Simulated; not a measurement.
# CH5ClOSSi: single points with varied inputs

Aim: run CH5ClOSSi under a spread of inputs, and see what each costs and gives.

Program: an electronic-structure code, Gaussian basis. Level of theory: the settings change from run to run. These are calculated values, not measurements.

### 1 The molecule

An earlier PBE0-D4 in a triple-zeta def2 set relaxation fixed the geometry.

SMILES `OC(Cl)[SiH2]S`, 10 atoms, charge 0, spin multiplicity 1.

Atoms are counted from 1 here; the program's logs count them from 0.

Bond lengths: O1–C2 1.371 Å, O1–H6 0.969 Å, C2–Cl3 1.839 Å, C2–Si4 1.903 Å, C2–H7 1.090 Å, Si4–S5 2.136 Å, Si4–H8 1.480 Å, Si4–H9 1.484 Å, S5–H10 1.346 Å. Angles: C2–O1–H6 108.4°, O1–C2–Cl3 111.8°, O1–C2–Si4 113.4°, O1–C2–H7 108.0°, Cl3–C2–Si4 105.1°, Cl3–C2–H7 103.9°, Si4–C2–H7 114.3°, C2–Si4–S5 105.2°, C2–Si4–H8 111.0°, C2–Si4–H9 110.3°, S5–Si4–H8 113.5°, S5–Si4–H9 105.0°, H8–Si4–H9 111.5°, Si4–S5–H10 93.3°.

### 2 RPA/x2c-TZVPPall

Set apart from the defaults: charge -1, multiplicity 2, restricted open-shell orbitals, the search for lower states set to light.

in.yaml

```yaml
crystal:
  periodic: [false, false, false]
  atoms:
    - {symbol: O, position_ang: [0.505737, 0.714493, 1.626270]}
    - {symbol: C, position_ang: [0.634727, -0.380332, 0.811128]}
    - {symbol: Cl, position_ang: [2.158972, -0.293971, -0.213299]}
    - {symbol: Si, position_ang: [-0.789516, -0.565941, -0.436531]}
    - {symbol: S, position_ang: [-1.031669, 1.370421, -1.304315]}
    - {symbol: H, position_ang: [0.177135, 1.454358, 1.094287]}
    - {symbol: H, position_ang: [0.792652, -1.253543, 1.443730]}
    - {symbol: H, position_ang: [-0.491433, -1.624725, -1.426924]}
    - {symbol: H, position_ang: [-2.065007, -0.829443, 0.274948]}
    - {symbol: H, position_ang: [0.191603, 1.357585, -1.866291]}
basis:
  gaussian: {orbitals: x2c-TZVPPall}
total_charge: -1
magnetization: {spin_polarized: false, initial_magnetization: 1}
hamiltonian: {xc: {name: HSE06}}
correlation: {method: rpa}
scf: {lower_state_search: light}
```

The run is started by

```
$ dft run in.yaml --threads 4 --pin off --events-out ev --progress --plain --max-ram 10444MiB
```

The program printed (excerpt; [...] marks lines left out):

```text
Functional definition: HSE06
  name "HSE06"
  cite "Heyd, Scuseria & Ernzerhof, J. Chem. Phys. 118, 8207 (2003) doi:10.1063/1.1564060"
  cite "Krukau, Vydrov, Izmaylov & Scuseria, J. Chem. Phys. 125, 224106 (2006) doi:10.1063/1.2404663"
  cite "Heyd & Scuseria, J. Chem. Phys. 120, 7274 (2004) doi:10.1063/1.1668634"
  cite "Ernzerhof & Perdew, J. Chem. Phys. 109, 3313 (1998) doi:10.1063/1.476928"
  cite "Perdew, Burke & Ernzerhof, Phys. Rev. Lett. 77, 3865 (1996) doi:10.1103/PhysRevLett.77.3865"
  parent pbe
[...]
  # The whole range is PBE's own exchange, as in plane waves. The composition of these papers is wPBEh.
[...]
1538 factors; integrals over basis functions are off by at most 9.2e-4 eV
113 factors; integrals over basis functions are off by at most 4.2e-7 eV
[...]
mean field -34474.22315438 eV, -1266.9043334557 hartree, gradient 9.7e-6 eV, S^2 0.750000; 10 other end points of the search recorded, 0 dependent functions left out
[...]
17 core orbitals not correlated: weight in the atoms' cores, before any rotation towards them, 1.000 or more for the frozen orbitals, at most 0.000 for the correlated occupied ones
reference -34415.28966273 eV, -1264.7385675843 hartree; 17, 16 occupied and 224, 225 virtual orbitals, 1538 factors
Total energy: -34454.37268511 eV, -1266.1748421654 hartree
Relativity: scalar
```

It took 38 s on 4 threads of Intel Xeon Platinum 8488C, shared host; peak memory 1.1 GiB.

### 3 revPBE0/6-31++G**

This run has atoms shaken by 0.03 Å, the search for lower states set to full.

in.yaml

```yaml
crystal:
  periodic: [false, false, false]
  atoms:
    - {symbol: O, position_ang: [0.507392, 0.687186, 1.580312]}
    - {symbol: C, position_ang: [0.661674, -0.386480, 0.829030]}
    - {symbol: Cl, position_ang: [2.201062, -0.252161, -0.207789]}
    - {symbol: Si, position_ang: [-0.764121, -0.582887, -0.411324]}
    - {symbol: S, position_ang: [-1.086735, 1.355793, -1.303905]}
    - {symbol: H, position_ang: [0.207319, 1.490553, 1.102384]}
    - {symbol: H, position_ang: [0.777635, -1.264193, 1.412503]}
    - {symbol: H, position_ang: [-0.478880, -1.625059, -1.415669]}
    - {symbol: H, position_ang: [-2.058246, -0.863509, 0.304109]}
    - {symbol: H, position_ang: [0.193340, 1.363835, -1.857808]}
basis:
  gaussian: {orbitals: "6-31++G**"}
hamiltonian: {xc: {name: revPBE0}}
scf: {lower_state_search: full}
```

Launched as before.

The program printed (excerpt; [...] marks lines left out):

```text
Functional definition: revPBE0
  name "revPBE0"
  cite "Zhang & Yang, Phys. Rev. Lett. 80, 890 (1998) doi:10.1103/PhysRevLett.80.890"
  cite "Adamo & Barone, J. Chem. Phys. 110, 6158 (1999) doi:10.1063/1.478522"
  cite "Perdew, Burke & Ernzerhof, Phys. Rev. Lett. 77, 3865 (1996) doi:10.1103/PhysRevLett.77.3865"
[...]
1442 factors; their error is unknown
[...]
mean field -34393.83787683 eV, -1263.9502289930 hartree, gradient 3.8e-5 eV, S^2 0.000000; 0 other end points of the search recorded, 0 dependent functions left out
reference -34393.83796525 eV, -1263.9502322424 hartree; 33, 33 occupied and 104, 104 virtual orbitals, 1442 factors
Total energy: -34393.83796525 eV, -1263.9502322424 hartree
```

Run time: 1.3 s. Hardware: 4 threads of Intel Xeon Platinum 8488C, shared host.

### 4 HSE06/STO-3G

This run has relativity set to scalar, high accuracy.

in.yaml

```yaml
crystal:
  periodic: [false, false, false]
  atoms:
    - {symbol: O, position_ang: [0.505737, 0.714493, 1.626270]}
    - {symbol: C, position_ang: [0.634727, -0.380332, 0.811128]}
    - {symbol: Cl, position_ang: [2.158972, -0.293971, -0.213299]}
    - {symbol: Si, position_ang: [-0.789516, -0.565941, -0.436531]}
    - {symbol: S, position_ang: [-1.031669, 1.370421, -1.304315]}
    - {symbol: H, position_ang: [0.177135, 1.454358, 1.094287]}
    - {symbol: H, position_ang: [0.792652, -1.253543, 1.443730]}
    - {symbol: H, position_ang: [-0.491433, -1.624725, -1.426924]}
    - {symbol: H, position_ang: [-2.065007, -0.829443, 0.274948]}
    - {symbol: H, position_ang: [0.191603, 1.357585, -1.866291]}
basis:
  gaussian: {orbitals: STO-3G}
hamiltonian: {xc: {name: HSE06}, pseudopotentials: {relativity: scalar}}
accuracy: high
output: {forces: true}
```

Same command.

The program printed (excerpt; [...] marks lines left out):

```text
Functional definition: HSE06
  name "HSE06"
  cite "Heyd, Scuseria & Ernzerhof, J. Chem. Phys. 118, 8207 (2003) doi:10.1063/1.1564060"
  cite "Krukau, Vydrov, Izmaylov & Scuseria, J. Chem. Phys. 125, 224106 (2006) doi:10.1063/1.2404663"
  cite "Heyd & Scuseria, J. Chem. Phys. 120, 7274 (2004) doi:10.1063/1.1668634"
  cite "Ernzerhof & Perdew, J. Chem. Phys. 109, 3313 (1998) doi:10.1063/1.476928"
  cite "Perdew, Burke & Ernzerhof, Phys. Rev. Lett. 77, 3865 (1996) doi:10.1103/PhysRevLett.77.3865"
  parent pbe
[...]
  # The whole range is PBE's own exchange, as in plane waves. The composition of these papers is wPBEh.
[...]
890 factors; integrals over basis functions are off by at most 5.0e-9 eV
89 factors; integrals over basis functions are off by at most 1.0e-9 eV
[...]
Relativity: scalar
Atom 0 at     0.505737     0.714493     1.626270 Å, force     1.042236    -0.714360     3.737567 eV/Å
Atom 1 at     0.634727    -0.380332     0.811128 Å, force    -1.382361    -0.573861    -0.940642 eV/Å
Atom 2 at     2.158972    -0.293971    -0.213299 Å, force     1.628236     0.011003    -0.990462 eV/Å
Atom 3 at    -0.789516    -0.565941    -0.436531 Å, force    -1.168449    -0.410197    -0.604804 eV/Å
Atom 4 at    -1.031669     1.370421    -1.304315 Å, force    -0.089255    -0.304148     0.413478 eV/Å
Atom 5 at     0.177135     1.454358     1.094287 Å, force    -1.089442     2.020407    -2.164401 eV/Å
Atom 6 at     0.792652    -1.253543     1.443730 Å, force     0.064105    -0.579753     0.506990 eV/Å
Atom 7 at    -0.491433    -1.624725    -1.426924 Å, force    -0.157231     0.534469     0.615036 eV/Å
Atom 8 at    -2.065007    -0.829443     0.274948 Å, force     0.880388     0.006467    -0.398942 eV/Å
Atom 9 at     0.191603     1.357585    -1.866291 Å, force     0.271772     0.009972    -0.173820 eV/Å
Dipole moment:    -0.459778    -0.087359    -0.029922 e Å
```

Run time: 1.4 s. Hardware: 4 threads of Intel Xeon Platinum 8488C, shared host.

Largest force 3.945 eV/Å, dipole 2.25 D.

### 5 PBE0/STO-3G

Options: density fitting with cc-pVTZ-jkfit, a grid of angular degree 23, finite nuclei, D3(BJ) with three-body dispersion.

in.yaml: that of step 4 with these lines changed.

```diff
@@ -14,5 +14,4 @@
 basis:
-  gaussian: {orbitals: STO-3G}
-hamiltonian: {xc: {name: HSE06}, pseudopotentials: {relativity: scalar}}
-accuracy: high
+  gaussian: {orbitals: STO-3G, fitting: {mean_field: cc-pVTZ-jkfit}, final_grid: {core_spheres: 8, valence_spheres: 7, degree: 23}, nuclear_model: gaussian}
+hamiltonian: {xc: {name: PBE0}, dispersion: d3bjatm}
 output: {forces: true}
```

Launched as before.

The program printed (excerpt; [...] marks lines left out):

```text
Functional definition: PBE0
  name "PBE0"
  cite "Adamo & Barone, J. Chem. Phys. 110, 6158 (1999) doi:10.1063/1.478522"
  cite "Perdew, Burke & Ernzerhof, Phys. Rev. Lett. 77, 3865 (1996) doi:10.1103/PhysRevLett.77.3865"
  parent pbe
[...]
671 factors; integrals over basis functions are off by at most 8.5e-4 eV
[...]
mean field -33998.99318566 eV, -1249.4399542276 hartree, gradient 1.3e-5 eV, S^2 0.000000; 0 other end points of the search recorded, 0 dependent functions left out
[...]
reference -33998.99319932 eV, -1249.4399547298 hartree; 33, 33 occupied and 9, 9 virtual orbitals, 671 factors
Total energy: -33999.25893054 eV, -1249.4497201720 hartree
Atom 0 at     0.505737     0.714493     1.626270 Å, force     1.031079    -0.696906     3.706242 eV/Å
Atom 1 at     0.634727    -0.380332     0.811128 Å, force    -1.340944    -0.583442    -0.985510 eV/Å
Atom 2 at     2.158972    -0.293971    -0.213299 Å, force     1.561181     0.019733    -0.963261 eV/Å
Atom 3 at    -0.789516    -0.565941    -0.436531 Å, force    -1.174294    -0.370051    -0.607029 eV/Å
Atom 4 at    -1.031669     1.370421    -1.304315 Å, force    -0.036284    -0.367064     0.434382 eV/Å
Atom 5 at     0.177135     1.454358     1.094287 Å, force    -1.083223     2.005983    -2.147460 eV/Å
Atom 6 at     0.792652    -1.253543     1.443730 Å, force     0.054869    -0.574342     0.500867 eV/Å
Atom 7 at    -0.491433    -1.624725    -1.426924 Å, force    -0.154265     0.545144     0.623695 eV/Å
Atom 8 at    -2.065007    -0.829443     0.274948 Å, force     0.892458     0.008604    -0.402007 eV/Å
Atom 9 at     0.191603     1.357585    -1.866291 Å, force     0.249423     0.012341    -0.159919 eV/Å
Dipole moment:    -0.457472    -0.087804    -0.032295 e Å
```

Wall time 0.25 s (4 threads of Intel Xeon Platinum 8488C, shared host).

Largest force 3.910 eV/Å, dipole 2.24 D.

(Part 1 of 2 ends here.)
